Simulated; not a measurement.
# La2Fe2Se2O3 (I4/mmm): seeking the equilibrium cell

Where does the pressure of La2Fe2Se2O3 (I4/mmm) vanish?

Method: DFT PBE+U (U_eff = 4 eV on Fe 3d), scalar-relativistic, plane waves, PAW.

7 further runs of the same task are left out: 1 that didn't finish, 6 set aside as unsound or not needed.

## 1. The starting structure

The structure is tetragonal, space group I4/mmm (No. 139). Conventional cell: a = 4.122 Å, b = 4.122 Å, c = 18.979 Å, α = 90.00°, β = 90.00°, γ = 90.00°. Around La (site symmetry 4mm) lie 4 O at 2.39 Å. Fe (site symmetry mmm) has 2 O at 2.06 Å and 4 Se at 2.77 Å as nearest neighbours. Around Se (site symmetry 4mm) lie 4 Fe at 2.77 Å. O (site symmetry 4/mmm) is surrounded by 4 Fe at 2.06 Å. Around O (site symmetry -4m2) lie 4 La at 2.39 Å.

Coordinates:

```xyz
9
Lattice="-2.0608 2.0608 9.4895 2.0608 -2.0608 9.4895 2.0608 2.0608 -9.4895" Properties=species:S:1:pos:R:3 pbc="T T T"
La    0.0000    0.0000    5.9531
La    0.0000    0.0000   13.0259
Fe    2.0608    0.0000    0.0000
Fe    0.0000    2.0608    0.0000
Se    0.0000    0.0000   17.1219
Se    0.0000    0.0000    1.8571
O     0.0000    0.0000    9.4895
O     2.0608    0.0000    4.7448
O     0.0000    2.0608    4.7447
```

The moments start at Fe 4.00 μB.

## 2. First run, at the start cell

The input, input.yaml:

```yaml
crystal:
  lattice:
    - [-2.0608245057, 2.0608395062, 9.4894935136]
    - [2.0608245057, -2.0608395062, 9.4894935136]
    - [2.0608245057, 2.0608395062, -9.4894935136]
  atoms:
    - { symbol: La, position: [0.3136675, 0.3136675, 0.0] }
    - { symbol: La, position: [0.6863325, 0.6863325, 0.0] }
    - { symbol: Fe, position: [0.0, 0.5, 0.5], spin: 4.0 }
    - { symbol: Fe, position: [0.5, 0.0, 0.5], spin: 4.0 }
    - { symbol: Se, position: [0.902149, 0.902149, 0.0] }
    - { symbol: Se, position: [0.097851, 0.097851, 0.0] }
    - { symbol: O, position: [0.5, 0.5, 0.0] }
    - { symbol: O, position: [0.250001, 0.750001, 0.5] }
    - { symbol: O, position: [0.749999, 0.249999, 0.5] }
basis:
  ecutwfc: 420
  ecutrho_ratio: 4
kpoints:
  mp_grid: { grid: [5, 5, 5] }
hamiltonian:
  xc: pbe
  hubbard: { sites: [{ species: Fe, l: d, u_eff: 4.0 }] }
scf:
  occupations: { method: gaussian, width: 0.05 }
output:
  forces: true
  stress: true
  eigenvalues: true
  populations: true
  hubbard: { sites: [{ species: La, l: f }, { species: Fe, l: d }] }
magnetization:
  spin_polarized: true
```

Command:

```sh
$ dft run input.yaml --threads 8 --pin off --max-ram 22528MiB --backend cpu --events-out ev --progress --plain --runs-dir out
```

What it wrote:

```text
Warning: 8 symmetry operations that the atoms keep within the bar at which the run's group was sought (crystal.symmetry.tolerance 1.0e-5, or twice it) were not taken beside the 8 unitary ones that the detection took (of a slab, those that keep its plane). If the more symmetric cell is meant, write the vectors of crystal.lattice to more decimals, or, with the positions in fractional coordinates, give it by lengths and angles (which lays the cell in the standard orientation, to which the deck's other Cartesian keys then refer), with the lengths that are meant to be equal typed equal, the angles likewise, and each angle that the symmetry fixes typed at its exact value (of a frozen-density pass: in the run whose state it reads). The detection then takes those 8 too, where the atoms keep them as a group. The lattice (crystal.lattice as typed, or as saved on a frozen-density pass laid at its state's geometry) misses each of them by more than the tolerance, the farthest off changing a squared length by the fraction 1.5e-5. The run does not impose them: its cell is that one, or, where this deck is also told that its lattice was moved onto its group, that cell laid onto the operations that were taken. If the cell is strained on purpose, what lies past the tolerance is rightly left out.
Warning: RAYON_NUM_THREADS=8 ignored (pool sized by the plan → 8); use --threads N
basis.fft_grid_basis auto: the FFT boxes are laid along the combinations [[1, 0, 1], [0, 1, 1], [0, 0, 1]] of the cell's own vectors, 4.122, 4.122 and 9.927 Å long. The dense box has 30×30×72 points. Along the cell's own vectors, as sized, it would have 72×72×72, 5.76 times as many. Of the 8 symmetry operations that the crystal satisfies within crystal.symmetry.tolerance (time reversal apart; of a slab, those that keep its plane) the dense box along the cell's own vectors carries 8, and the one as laid loses 6 of those. basis.fft_grid_basis: typed keeps the cell's own vectors: state it where this run's energies or levels are differenced outside the engine with another run's, or held beside a run that keeps those vectors.
La: projections on atomic orbitals take those of the free atom [Kr 4d10] 4f0 5s2 5p6 5d1 6s2, of charge +0.00 (hamiltonian.pseudopotentials.projection_atoms); the dataset's partial waves leave at most 1.9e-5 of an orbital's norm unspanned inside its sphere
Fe: projections on atomic orbitals take those of the free atom [Ne] 3s2 3p6 3d6 4s2, of charge +0.00 (hamiltonian.pseudopotentials.projection_atoms); the dataset's partial waves leave at most 1.1e-6 of an orbital's norm unspanned inside its sphere
Se: projections on atomic orbitals take those of the free atom [Ar] 3d10 4s2 4p4, of charge +0.00 (hamiltonian.pseudopotentials.projection_atoms); the dataset's partial waves leave at most 2.3e-6 of an orbital's norm unspanned inside its sphere
O: projections on atomic orbitals take those of the free atom [He] 2s2 2p4, of charge +0.00 (hamiltonian.pseudopotentials.projection_atoms); the dataset's partial waves leave at most 1.9e-8 of an orbital's norm unspanned inside its sphere
Engine: dft, x86_64-unknown-linux-gnu
Pseudopotentials: kind: paw
Pseudopotential: La, paw, valence charge 11, recommended cutoff 420 eV (normal), La.paw
Pseudopotential: Fe, paw, valence charge 16, recommended cutoff 420 eV (normal), Fe.paw
Pseudopotential: Se, paw, valence charge 16, recommended cutoff 420 eV (normal), Se.paw
Pseudopotential: O, paw, valence charge 6, recommended cutoff 420 eV (normal), O.paw
Functional definition: PBE
  parameter kappa = 0.804
  parameter beta = 0.06672455060314922
  exchange = pbe_x(kappa = kappa, mu = beta*pi^2/3)
  correlation = pbe_c(beta = beta)
Crystal: 9 atoms, lattice volume = 161.209 Å³
Basis set: ecut = 420 eV, 3179 PW (Γ), FFT grids on a1+a3, a2+a3, a3, exchange–correlation on 60×60×144 points (8 copies of the dense FFT grid, shifted against one another)
Bands: 68, of which v1, the nominal top of the filled ones, is band 52 counted from 1 (51 counted from 0)
Symmetry: 8 space group operations
k-points: 27 of 125
Non-local potential: La, projectors of the file, l = 0: 3, l = 1: 2, l = 2: 2, l = 3: 3
Non-local potential: Fe, projectors of the file, l = 0: 3, l = 1: 2, l = 2: 3, l = 3: 1
Non-local potential: Se, projectors of the file, l = 0: 2, l = 1: 2, l = 2: 3, l = 3: 1
Non-local potential: O, projectors of the file, l = 0: 2, l = 1: 2, l = 2: 1
PAW form: soft (Blöchl's): semilocal exchange-correlation on the pseudo side does not see the compensation charge
PAW one-centre angular grid: La, 590 points (default); XC on 64 Gauss nodes
PAW one-centre angular grid: Fe, 590 points (default); XC on 64 Gauss nodes
PAW one-centre angular grid: Se, 590 points (default); XC on 64 Gauss nodes
PAW one-centre angular grid: O, 110 points (default); XC on 64 Gauss nodes
Initial density: superposition of atomic densities (chi_scale 0.1, normalization cell, long waves kept (reshape's long-wave potential 0.25 eV rms))
Starting moments: Σ|m| = 8 μB on 2 of 9 sites
Initial wavefunctions: pseudopotential atomic-orbital guess
Functional: x = pbe(κ = 0.804, μ = 0.2195149727645171), c = pbe(β = 0.06672455060314922)
SCF iter   1: F=—  HF=-34108.920412 eV  |F-HF|=—  |Δ(HF+E_count)|=         —  Δρ=4.92e-2 (↑3.45e-2 ↓4.92e-2)  dr2=1.01e1  dr2_m=3.26e-1  M=8.000 μB ∫|m|=8.032 μB  β_m=0.30  ethr=3.10e-3  ⟨swp⟩=6.1  Hψ=12004  notcnv=0
preconditioner: auto → Kerker (q_TF=auto, 2.536 Å⁻¹)  [metal: Δε(μ)=0.011 eV  Ē_g=9.348 eV  σ=0.050 eV  W_gap=0.12  n_scr=50 (ndim 8)  ℏωp=23.4 eV  f_vac=0.000  D(μ)=5.59/eV (n_scr^D=42)]
spin=Collinear: Kerker preconditioning applied to the charge; magnetization (m = ρ↑ − ρ↓) channel mixes plain (no charge-response kernel on spin).
SCF iter   2: F=—  HF=-34107.922898 eV  |F-HF|=—  |Δ(HF+E_count)|=   9.98e-1  Δρ=2.39e-2 (↑1.49e-2 ↓2.39e-2)  dr2=1.93e0  dr2_m=1.98e-1  M=8.000 μB ∫|m|=8.064 μB  β_m=1.00  ethr=3.10e-3  ⟨swp⟩=2.9  Hψ=6630  notcnv=0  defer=387
SCF iter   3: F=—  HF=-34108.200197 eV  |F-HF|=—  |Δ(HF+E_count)|=   2.77e-1  Δρ=1.53e-2 (↑1.16e-2 ↓1.53e-2)  dr2=1.10e0  dr2_m=2.47e-2  M=8.000 μB ∫|m|=8.104 μB  β_m=1.00  ethr=1.85e-3  ⟨swp⟩=2.6  Hψ=4757  notcnv=0  defer=431
SCF iter   4: F=—  HF=-34108.433229 eV  |F-HF|=—  |Δ(HF+E_count)|=   2.33e-1  Δρ=7.24e-3 (↑4.52e-3 ↓7.24e-3)  dr2=3.91e-1  dr2_m=1.38e-2  M=8.000 μB ∫|m|=8.113 μB  β_m=1.00  ethr=1.06e-3  ⟨swp⟩=4.6  Hψ=8037  notcnv=0  defer=442
SCF iter   5: F=—  HF=-34108.748225 eV  |F-HF|=—  |Δ(HF+E_count)|=   3.15e-1  Δρ=8.22e-3 (↑3.69e-3 ↓8.22e-3)  dr2=2.34e-1  dr2_m=2.42e-2  M=8.000 μB ∫|m|=8.100 μB  β_m=0.30  ethr=3.76e-4  ⟨swp⟩=3.3  Hψ=4319  notcnv=0  defer=479
SCF iter   6: F=—  HF=-34109.054958 eV  |F-HF|=—  |Δ(HF+E_count)|=   3.07e-1  Δρ=5.05e-3 (↑5.05e-3 ↓4.95e-3)  dr2=7.80e-2  dr2_m=2.62e-2  M=8.000 μB ∫|m|=8.085 μB  β_m=0.30  ethr=2.25e-4  ⟨swp⟩=3.4  Hψ=5463  notcnv=0  defer=470
SCF iter   7: F=—  HF=-34109.253698 eV  |F-HF|=—  |Δ(HF+E_count)|=   1.99e-1  Δρ=4.58e-3 (↑4.58e-3 ↓3.46e-3)  dr2=3.09e-2  dr2_m=2.03e-2  M=8.000 μB ∫|m|=8.074 μB  β_m=0.30  ethr=7.50e-5  ⟨swp⟩=2.9  Hψ=5258  notcnv=0  defer=463
SCF iter   8: F=—  HF=-34109.365141 eV  |F-HF|=—  |Δ(HF+E_count)|=   1.11e-1  Δρ=4.36e-3 (↑4.36e-3 ↓2.29e-3)  dr2=1.33e-2  dr2_m=1.43e-2  M=8.000 μB ∫|m|=8.067 μB  β_m=0.30  ethr=2.97e-5  ⟨swp⟩=3.0  Hψ=5069  notcnv=0  defer=450
SCF iter   9: F=—  HF=-34109.426728 eV  |F-HF|=—  |Δ(HF+E_count)|=   6.16e-2  Δρ=2.61e-3 (↑2.51e-3 ↓2.61e-3)  dr2=3.01e-3  dr2_m=9.00e-3  M=8.000 μB ∫|m|=8.061 μB  β_m=0.30  ethr=1.28e-5  ⟨swp⟩=2.6  Hψ=6141  notcnv=0  defer=449
Mixer restart at iter 9: flushing history
spin-set hold released at iteration 9 (site moments contracting): the magnetisation degrees of freedom join the quasi-Newton model from the next iteration; the mixer history was flushed
[... 37 lines left out ...]
SCF iter  39: F=-34109.616968 eV  HF=-34109.616968 eV  |F-HF|=2.71e-8  |Δ(HF+E_count)|=   1.13e-8  Δρ=2.43e-6 (↑2.43e-6 ↓2.34e-6)  dr2=3.14e-8  dr2_m=2.71e-10  M=0.000 μB ∫|m|=7.531 μB  β_m=0.70  ethr=7.13e-11  ⟨swp⟩=12.2  Hψ=22091  notcnv=0
iter 40 met the thresholds in force, and the SCF goes on: an eigenvalue changes by 0.08 meV, over its tolerance of 0.06 meV (output.eigenvalues, Limitations)
SCF iter  40: F=-34109.616968 eV  HF=-34109.616968 eV  |F-HF|=1.82e-9  |Δ(HF+E_count)|=   5.50e-9  Δρ=4.68e-7 (↑4.68e-7 ↓3.65e-7)  dr2=2.62e-9  dr2_m=7.32e-11  M=0.000 μB ∫|m|=7.531 μB  β_m=1.00  ethr=3.02e-11  ⟨swp⟩=2.0  Hψ=9998  notcnv=0
Mixer restart at iter 40: flushing history
SCF iter  41: F=-34109.616968 eV  HF=-34109.616968 eV  |F-HF|=2.85e-8  |Δ(HF+E_count)|=   5.33e-9  Δρ=1.10e-6 (↑1.10e-6 ↓1.10e-6)  dr2=2.98e-8  dr2_m=4.86e-11  M=0.000 μB ∫|m|=7.531 μB  ethr=2.52e-12  ⟨swp⟩=1.4  Hψ=9326  notcnv=0
SCF 1 converged in 41 iterations: F = -34109.616968 eV  dr2 = 2.98e-8
Symmetry: 4 space group operations
k-points: 39 of 125
Initial density: read from a saved state, or passed on in memory by an earlier SCF of this step, an earlier step, the calling program or the single point that the run made first
Starting moments: Σ|m| = 8 μB on 2 of 9 sites; this step starts from the density that it was given
Initial wavefunctions: those read from a saved state, or passed on in memory by an earlier step or the calling program
iter 1 solved again at ethr=2.87e-11 eV; its pass at ethr=9.62e-7 eV (dr2=2.99e-8 eV) is discarded
SCF iter   1: F=—  HF=-34109.616968 eV  |F-HF|=—  |Δ(HF+E_count)|=         —  Δρ=1.10e-6 (↑1.10e-6 ↓1.10e-6)  dr2=2.99e-8  dr2_m=4.87e-11  M=0.000 μB ∫|m|=7.531 μB  ethr=2.87e-11  ⟨swp⟩=1.0  Hψ=26440  notcnv=0
preconditioner: auto → Resta (q_TF=auto, 2.536 Å⁻¹)  ε∞=5.8  [insulator: Δε(μ)=2.332 eV  Ē_g=10.640 eV  σ=0.050 eV  W_gap=1.00  n_scr=50 (ndim 8)  ℏωp=23.4 eV  f_vac=0.000  D(μ)=0.00/eV (n_scr^D=0)  ε∞_Penn≈5.8]
spin=Collinear: Resta preconditioning applied to the charge; magnetization (m = ρ↑ − ρ↓) channel mixes plain (no charge-response kernel on spin).
SCF iter   2: F=—  HF=-34109.613505 eV  |F-HF|=—  |Δ(HF+E_count)|=   3.46e-3  Δρ=5.63e-4 (↑5.62e-4 ↓5.63e-4)  dr2=7.16e-4  dr2_m=1.70e-5  M=0.000 μB ∫|m|=7.531 μB  ethr=9.62e-7  ⟨swp⟩=2.1  Hψ=22956  notcnv=0
SCF iter   3: F=—  HF=-34109.616971 eV  |F-HF|=—  |Δ(HF+E_count)|=   3.47e-3  Δρ=4.79e-5 (↑4.79e-5 ↓4.77e-5)  dr2=4.88e-5  dr2_m=1.11e-6  M=0.000 μB ∫|m|=7.530 μB  ethr=9.62e-7  ⟨swp⟩=1.0  Hψ=13392  notcnv=0
SCF iter   4: F=—  HF=-34109.616965 eV  |F-HF|=—  |Δ(HF+E_count)|=   6.03e-6  Δρ=9.95e-6 (↑9.91e-6 ↓9.95e-6)  dr2=1.05e-6  dr2_m=6.28e-8  M=0.000 μB ∫|m|=7.531 μB  ethr=5.03e-8  ⟨swp⟩=1.0  Hψ=10920  notcnv=0
an SCF along what the orbitals of the run's state read of its open shells (or to have them read: on a GPU, or by another smearing), with 4 of the crystal's symmetry operations given up (39 k-points in place of 27), reached no lower state that the run goes on to. This is no proof of a minimum
WARN: the starting moments were not kept: 1 of 2 ended reversed and 1 kept their direction, counting a site from 0.1 μB. The largest reversed, site 3 (counted from 0, in the order of the report's site_moments_mub), started with +4.0 μB and closes at -3.3e0 μB in its sphere. The net magnetisation is 0.0e0 μB in size, at most 0.1 of the 8 μB that the starting moments add up to as vectors. The SCF closed on another magnetic arrangement than the starting moments describe; that does not show which of the two is lower. To try another start: change the starting moments (crystal.atoms[].spin, magnetization.per_species, magnetization.initial_magnetization, or on a non-collinear deck that types none of these the spinor_matrix: blocks that start its atoms; where the total moment is fixed, keep their sum and leave initial_magnetization as it is; typed ones take the place of any that the run laid by itself, positive ones on a crystal's lanthanoids without a Hubbard term where scf.initial_density.shell_occupations: [] is typed); see also scf.mixing.spin_hold.
SCF converged after 41 iterations
an eigenvalue changed by more than its tolerance at an iteration that met the thresholds in force, so the SCF went on 2 times, its first undamped step at iteration 40: the last check found none over its tolerance
Magnetization: 0.0000 μB (52.0000 up, 52.0000 down)
Absolute magnetization: 7.5341 μB (∫|ρ↑−ρ↓|, with the PAW one-centre terms)
Spin contamination: 3.9649 ħ² per cell (⟨S²⟩ above its minimum at these occupations)
Per-site moments (μB) at R_I (Å): [(2.556172030662044e-8, 0.9854389813799485), (2.556172004571811e-8, 0.9854389813799482), (3.3040434713297646, 0.8500962963074998), (-3.3040324705025927, 0.8500901086012499), (-3.807932422588136e-7, 1.1443337222385923), (-3.807932421784763e-7, 1.1443337222385919), (-1.3789721750546267e-6, 0.8500901086012499), (1.0188203423733083e-8, 0.9854389813799485), (1.0188203489135782e-8, 0.9854389813799482)]
Free energy (F): -34109.616968 eV
Harris-Foulkes:  -34109.616968 eV  (|F-HF|=2.85e-8)
Internal energy: -34109.616968 eV  (E = F + TS)
E sigma→0 (E₀):  -34109.616968 eV
Fermi energy:    11.547810 eV
--- Per-component energies (eV) ---
  E_band       = -1401.548590
  E_kinetic    = 1827.438464
  E_local      = -14024.391518  (includes V_loc(G=0)·N_el)
  E_nonlocal   = -393.910640
  E_hartree    = 6345.839068
  E_xc         = -939.582885
  E_vxc        = -1071.135762  (∫ρ·V_xc dr)
  E_hubbard    = 1.566561  (on-site DFT+U / exact-exchange correction)
  E_vhub       = -22.135691  (the Hubbard potential's part of the band-sum identity)
  E_paw        = -17873.370918  (= ΣΔE_a)
  E_vpaw       = -409.088867  (= ΣTr[D̂ρ^β])
  E_aug_tail   = 0.007502  (compensation charges beyond the density's cutoff)
  E_ewald      = -9053.212602
  E_smearing   = -0.000000  (= −TS)
  E_closure    = 0.000000  (closes the sum)
  Σ components = -34109.616968   (vs F -34109.616968, Δ=0.00e0)
--- Forces (eV/Å), atoms counted from 1 ---
  atom   1  La    -0.00000000     0.00000000     0.05537575
  atom   2  La     0.00000000    -0.00000000    -0.05537575
  atom   3  Fe     0.00000000    -0.00000000     0.00000000
  atom   4  Fe     0.00000000    -0.00000000    -0.00000000
  atom   5  Se    -0.00000000     0.00000000     0.04215677
  atom   6  Se     0.00000000    -0.00000000    -0.04215677
  atom   7  O     -0.00000000    -0.00000000    -0.00000000
  atom   8  O      0.00000000     0.00000000    -0.00010918
  atom   9  O     -0.00000000    -0.00000000     0.00010918
  max |Σ_I F_I| component: 4.34e-19 eV/Å
--- Stress (GPa, compression-positive) ---
       -0.035587      -0.000000       0.000000
       -0.000000      -0.036432      -0.000000
        0.000000      -0.000000       0.124202
  P = ⅓ Tr σ = 0.0174 GPa (0.174 kbar)
--- Band table (eV; the first three rows and the last of 54) ---
  k-point 0 ↑: bands = ["-78.6651", "-74.5395", "-45.6685", "-44.2604", "-44.1761", "-40.9447", "-40.5764", "-40.4978", "-35.7813", "-35.7813", "-35.7806", "-35.7805", "-35.7805", "-35.7804", "-35.7795", "-35.7795", "-35.7766", "-35.7761", "-20.7131", "-20.5141", "-7.7446", "-7.5961", "-6.3762", "-4.5631", "-4.5615", "-4.2686", "-4.1010", "-4.0993", "-3.0669", "-1.4345", "-1.1299", "5.1588", "5.2625", "5.2639", "5.4141", "6.2392", "6.2460", "6.3225", "6.4880", "7.1036", "7.3103", "7.3215", "7.5877", "7.8262", "8.3753", "8.3790", "9.0185", "9.3976", "9.8348", "9.8640", "10.1153", "10.2036", "12.9118", "13.0120", "13.1696", "13.2164", "13.5033", "13.7884", "13.9076", "13.9846", "14.2460", "14.2475", "14.2529", "14.2786", "14.2849", "14.2888", "14.3177", "14.3894"]
  k-point 1 ↑: bands = ["-78.6648", "-74.5394", "-45.6686", "-44.2604", "-44.1760", "-40.9453", "-40.5768", "-40.4978", "-35.7813", "-35.7813", "-35.7805", "-35.7805", "-35.7804", "-35.7804", "-35.7796", "-35.7795", "-35.7765", "-35.7761", "-20.6517", "-20.5203", "-7.7668", "-7.5602", "-7.1831", "-4.7407", "-4.3759", "-4.2129", "-4.1315", "-3.5788", "-2.6593", "-1.4162", "-1.0576", "4.5680", "4.6678", "5.0127", "5.4916", "5.7459", "6.3849", "6.7908", "7.1463", "7.1994", "7.3291", "7.4643", "7.7325", "7.8158", "8.2645", "8.4610", "8.7439", "8.9977", "9.1943", "9.5689", "9.8774", "10.0696", "13.0861", "13.2454", "13.3739", "13.6728", "13.8391", "14.0271", "14.0837", "14.1044", "14.1766", "14.2324", "14.2596", "14.2673", "14.2921", "14.3423", "14.3540", "14.4723"]
  k-point 2 ↑: bands = ["-78.6641", "-74.5399", "-45.6691", "-44.2607", "-44.1760", "-40.9459", "-40.5768", "-40.4977", "-35.7814", "-35.7814", "-35.7806", "-35.7804", "-35.7803", "-35.7803", "-35.7797", "-35.7795", "-35.7764", "-35.7760", "-20.5503", "-20.5309", "-7.9870", "-7.9253", "-7.3232", "-4.6272", "-4.4877", "-4.3890", "-4.2998", "-2.5726", "-2.4820", "-1.1969", "-1.0094", "3.5743", "3.8194", "4.7499", "5.7183", "5.8880", "6.5115", "6.8019", "6.9259", "7.0436", "7.7121", "7.8191", "8.0836", "8.0909", "8.2464", "8.3902", "8.4839", "8.6583", "8.8425", "9.2254", "9.8108", "10.0041", "13.3261", "13.4859", "13.6142", "13.8738", "13.9641", "14.0436", "14.0651", "14.2041", "14.2051", "14.2296", "14.2466", "14.3325", "14.3537", "14.4400", "14.4973", "14.5517"]
  k-point 26 ↓: bands = ["-78.6649", "-74.5394", "-45.6686", "-44.2602", "-44.1761", "-40.9449", "-40.5767", "-40.4978", "-35.7813", "-35.7813", "-35.7805", "-35.7805", "-35.7804", "-35.7804", "-35.7796", "-35.7795", "-35.7766", "-35.7761", "-20.6806", "-20.5191", "-7.6876", "-7.6222", "-6.8789", "-4.5034", "-4.3190", "-4.2964", "-4.1274", "-3.9947", "-2.8319", "-1.4617", "-1.0636", "4.6058", "4.8170", "4.9994", "5.4259", "5.4783", "6.7686", "6.8410", "7.1907", "7.3426", "7.3820", "7.4902", "7.6483", "8.0788", "8.1807", "8.4500", "8.6196", "8.8611", "9.4441", "9.8573", "10.0330", "10.3820", "12.9117", "13.0326", "13.0783", "13.5297", "13.5517", "14.0127", "14.0759", "14.0893", "14.1338", "14.2240", "14.2303", "14.2347", "14.2801", "14.2863", "14.3880", "14.4137"]
Occupation matrices written to <dir>
--- Löwdin populations: 9 sites ---
  site symbol       q [e]    m [muB]
     0     La     10.2046     0.0000
     1     La     10.2046     0.0000
     2     Fe     14.9075     3.6082
     3     Fe     14.9075    -3.6082
     4     Se     16.6865     0.0000
     5     Se     16.6865     0.0000
     6      O      7.0240    -0.0000
     7      O      6.5076     0.0000
     8      O      6.5076     0.0000
  spilling = 0.003496 (of n_electrons = 104.000000)
--- Occupation matrices: 4 shells (run DFT+U table (all-electron-ortho-atomic); ε = 8.76e-4) ---
  La0 f_4F: site group C2v (mm2)
  La0 f_4F up     Tr n = 0.1337  λ = 0.011 0.012 0.018 0.021 0.021 0.021 0.030  [2× xz2 0.45 B1(0.50) | z3 1.00 A1(1.00) | 3× xyz 0.33 B1(0.33) | z(x2-y2) 1.00 A1(1.00)]
  La0 f_4F dn     Tr n = 0.1337  λ = 0.011 0.012 0.018 0.021 0.021 0.021 0.030  [2× yz2 0.45 B1(0.50) | z3 1.00 A1(1.00) | 3× xyz 0.33 B1(0.33) | z(x2-y2) 1.00 A1(1.00)]
  La1 f_4F: site group C2v (mm2)
  La1 f_4F up     Tr n = 0.1337  λ = 0.011 0.012 0.018 0.021 0.021 0.021 0.030  [2× xz2 0.45 B1(0.50) | z3 1.00 A1(1.00) | 3× xyz 0.33 B1(0.33) | z(x2-y2) 1.00 A1(1.00)]
  La1 f_4F dn     Tr n = 0.1337  λ = 0.011 0.012 0.018 0.021 0.021 0.021 0.030  [2× yz2 0.45 B1(0.50) | z3 1.00 A1(1.00) | 3× xyz 0.33 B1(0.33) | z(x2-y2) 1.00 A1(1.00)]
  Fe2 d_3D: site group D2h (mmm)
  Fe2 d_3D up     Tr n = 4.9623  λ = 0.983 0.992 0.993 0.995 0.999  [x2-y2 0.94 Ag(1.00) | z2 0.94 Ag(1.00) | xy 1.00 B1g(1.00) | xz 1.00 B2g(1.00) | yz 1.00 B3g(1.00)]
  Fe2 d_3D dn     Tr n = 1.3549  λ = 0.049 0.057 0.107 0.164 0.978  [yz 1.00 B3g(1.00) | xy 1.00 B1g(1.00) | xz 1.00 B2g(1.00) | x2-y2 0.76 Ag(1.00) | z2 0.76 Ag(1.00)]
  Fe3 d_3D: site group D2h (mmm)
  Fe3 d_3D up     Tr n = 1.3549  λ = 0.049 0.057 0.107 0.164 0.978  [xz 1.00 B2g(1.00) | xy 1.00 B1g(1.00) | yz 1.00 B3g(1.00) | x2-y2 0.76 Ag(1.00) | z2 0.76 Ag(1.00)]
  Fe3 d_3D dn     Tr n = 4.9623  λ = 0.983 0.992 0.993 0.995 0.999  [x2-y2 0.94 Ag(1.00) | z2 0.94 Ag(1.00) | xy 1.00 B1g(1.00) | yz 1.00 B3g(1.00) | xz 1.00 B2g(1.00)]
  Tr n, λ and their labels are of the run-group-symmetrised matrices; stabiliser: 8 of 16 elements of G0×{1,Θ} (closed), max defect 1.9e-15 at τ = 1.9e-4
```

It took 1.9 min on 8 threads of Intel Xeon at 2.50GHz (Skylake/Cascade Lake), shared host; peak memory 2.8 GiB.

This gives: volume 17.912 Å³/atom, pressure 0.02 GPa, mesh gap 2.33 eV, moments in the atoms' spheres Fe 3.30, -3.30 μB.

[end of part 1 of 4]
